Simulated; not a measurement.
# Pt⁺ in [Xe] 4f14 5d9: an all-electron calculation

Aim: the levels, the sizes of the orbitals and the parts of the energy of the platinum ion Pt+.

Method: scalar-relativistic Kohn-Sham, LDA (Slater exchange, Perdew-Wang correlation), spin-polarised, spherical densities, finite nucleus; open shells are filled with parallel spins first. Code: a radial shooting solver on a logarithmic mesh, Libxc functionals.

**The experiment to reproduce.**

From NIST: ionisation energy of Pt⁺ 18.56 ± 0.12 eV.

How close the calculation comes is told below.

### Step 1. The system

| Property | Result |
| --- | --- |
| element | platinum (Z = 78) |
| charge | +1 |
| electrons | 77 |
| configuration | [Xe] 4f14 5d9 |
| nuclear rms radius | 5.427 fm |

Outer shells as boxes (Hund's rule):

Pt⁺
```
[Xe] core
4f [↑↓][↑↓][↑↓][↑↓][↑↓][↑↓][↑↓]
5d [↑↓][↑↓][↑↓][↑↓][↑ ]
```

In the logs a row gives level, spin channel, occupation and eigenvalue; Etot, Ekin, Encl (electron-nucleus), Eh (Hartree) and Exc are energies, all in hartree; err is the last residual, it the number of iterations.

### Step 2. The calculation

The run's settings:

```text
Z 78
configuration [Xe] 4f14 5d9 6s0 6p0 5f0 6d0
relativity scalar-relativistic
functional lda,pw
spin polarised
nucleus finite rms 5.427 fm
c 137.035999084
```

Run with:

```sh
> python run_ks.py task.json out
```

This one command runs every case of the session in turn.

What it wrote:

```text
1s      1   1.0000       -2878.99537303
2s      1   1.0000        -506.10391231
2p      1   3.0000        -438.98975964
3s      1   1.0000        -119.10115884
3p      1   3.0000         -99.54666072
3d      1   5.0000         -78.25820053
4s      1   1.0000         -25.80606237
4p      1   3.0000         -19.38778483
4d      1   5.0000         -11.57876715
4f      1   7.0000          -2.89635129
5s      1   1.0000          -4.06554045
5p      1   3.0000          -2.38392384
5d      1   5.0000          -0.54576746
6s      1   0.0000          -0.49235169
6p      1   0.0000          -0.25401297
5f      1   0.0000          -0.03254517
6d      1   0.0000          -0.07268148
1s      2   1.0000       -2878.99533593
2s      2   1.0000        -506.10165349
2p      2   3.0000        -438.98785658
3s      2   1.0000        -119.10000685
3p      2   3.0000         -99.54544212
3d      2   5.0000         -78.25646111
4s      2   1.0000         -25.80369009
4p      2   3.0000         -19.38540060
4d      2   5.0000         -11.57594302
4f      2   7.0000          -2.89228437
5s      2   1.0000          -4.04985784
5p      2   3.0000          -2.36509422
5d      2   4.0000          -0.52592101
6s      2   0.0000          -0.48057424
6p      2   0.0000          -0.24778633
5f      2   0.0000          -0.03252723
6d      2   0.0000          -0.07191948
Etot -18399.071192266325
Ekin 20503.908636769705
Encl -45697.33792344485
Eh 7138.042115051203
Exc -343.6840206423799
err 4.5055606351542724e-09
it 15
```

Residual by iteration: 1.3e+01, 5.4e+00, 8.4e-01, 9.1e-01, 3.2e-02, 2.0e-02, 6.9e-03, 2.4e-03, 1.2e-04, 7.3e-05, 1.6e-05, 9.2e-07, 5.0e-08, 4.5e-09, 4.5e-09.

### Step 3. Radial structure

Radial moments (bohr):

```csv
level,occupation,energy (eV),<r>,outermost maximum (interpolated),90 % within,nodes
1s up,1,-78341,0.01716,0.0106,0.0313,0
1s down,1,-78341,0.01716,0.0106,0.0313,0
2s up,1,-13771.8,0.07241,0.0613,0.112,1
2s down,1,-13771.7,0.07241,0.0613,0.112,1
2p up,3,-11945.5,0.06525,0.0506,0.106,0
2p down,3,-11945.5,0.06524,0.0506,0.106,0
3s up,1,-3240.9,0.1873,0.173,0.275,2
3s down,1,-3240.9,0.1873,0.173,0.275,2
3p up,3,-2708.8,0.1883,0.172,0.282,1
3p down,3,-2708.8,0.1883,0.172,0.282,1
3d up,5,-2129.5,0.1705,0.140,0.264,0
3d down,5,-2129.5,0.1705,0.140,0.264,0
4s up,1,-702.22,0.4154,0.390,0.596,3
4s down,1,-702.15,0.4154,0.390,0.596,3
4p up,3,-527.57,0.4422,0.410,0.642,2
4p down,3,-527.50,0.4422,0.410,0.642,2
4d up,5,-315.07,0.4685,0.418,0.700,1
4d down,5,-315.00,0.4684,0.418,0.700,1
5s up,1,-110.63,0.9523,0.868,1.36,4
5s down,1,-110.20,0.9515,0.868,1.36,4
4f up,7,-78.814,0.5164,0.384,0.834,0
4f down,7,-78.703,0.5160,0.384,0.833,0
5p up,3,-64.870,1.105,0.977,1.61,3
5p down,3,-64.357,1.104,0.976,1.61,3
5d up,5,-14.851,1.643,1.26,2.58,2
5d down,4,-14.311,1.652,1.26,2.60,2
6s up,0,-13.398,2.669,2.29,3.91,5
6s down,0,-13.077,2.692,2.30,3.95,5
6p up,0,-6.912,3.601,3.02,5.35,4
6p down,0,-6.743,3.648,3.06,5.43,4
6d up,0,-1.978,7.650,6.18,11.8,3
6d down,0,-1.957,7.746,6.27,11.9,3
5f up,0,-0.886,16.48,14.6,24.4,1
5f down,0,-0.885,16.50,14.6,24.4,1
```

The radial density on a logarithmic grid:

```csv
r (bohr),4πr²ρ (e/bohr)
0.000749,6.302
0.00117,12.34
0.00185,23.50
0.00292,42.04
0.00457,67.74
0.00721,95.05
0.0114,107.9
0.0178,99.12
0.0281,101.8
0.0440,138.8
0.0694,131.9
0.109,117.9
0.171,126.4
0.270,72.82
0.426,83.25
0.667,33.53
1.05,18.26
1.65,7.360
2.60,1.508
4.10,0.1193
```

Electron localisation function: r (bohr), ELF and a bar.

```
 0.000644  1.00 ##############################
  0.00102  1.00 ##############################
  0.00159  1.00 ##############################
  0.00251  1.00 ##############################
  0.00392  1.00 ##############################
  0.00619  0.99 ##############################
  0.00977  0.96 #############################
   0.0153  0.71 #####################
   0.0241  0.33 ##########
   0.0381  0.60 ##################
   0.0596  0.71 #####################
   0.0940  0.35 ##########
    0.147  0.70 #####################
    0.232  0.35 ##########
    0.366  0.65 ####################
    0.573  0.51 ###############
    0.904  0.47 ##############
     1.43  0.59 ##################
     2.23  0.25 #######
     3.52  0.04 #
```

Slater integrals of the outer shells (eV):

```csv
integral,shells,value
F0,"5d, 5d",15.066
F2,"5d, 5d",7.645
F4,"5d, 5d",5.002
F0,"5d, 5p",17.624
F2,"5d, 5p",8.428
G1,"5d, 5p",9.979
G3,"5d, 5p",6.137
F0,"5d, 4f",19.844
F2,"5d, 4f",4.370
F4,"5d, 4f",1.999
```

X-ray form factor f at sin θ/λ (1/Å): 0.05: 76.12, 0.15: 70.26, 0.25: 62.40, 0.4: 51.87, 0.6: 41.53, 1: 27.90, 1.5: 18.59.

### Step 4. Summary of results

```
                        quantity                     value
                    total energy       -18399.0712 hartree
exchange-correlation share of it                    1.87 %
                            −T/E                    1.1144
          highest occupied level       5d down, -14.311 eV
    most extended occupied level  5d down, <r> = 1.65 bohr
 radius at density 0.001 e/bohr³                 3.85 bohr
    maxima of the radial density                         4
         ionisation energy, NIST            18.6 (exp.) eV
```

What this shows: The radial density shows 4 maxima for 5 occupied principal shells; where shells overlap, one shows as a shoulder or not at all. Relativity lifts −T/E to 1.114. Minus the highest eigenvalue, 14.311 eV, is 77 % of the tabulated ionisation energy (18.6 eV); the potential of a semilocal functional falls off too fast, so its top eigenvalue is too shallow. Open shells are spherical and high-spin; term and fine-structure splittings are not resolved. Spin-orbit splitting is averaged out at the scalar-relativistic level.

The run behind this took 0.32 s of wall time on one thread (processor not recorded).
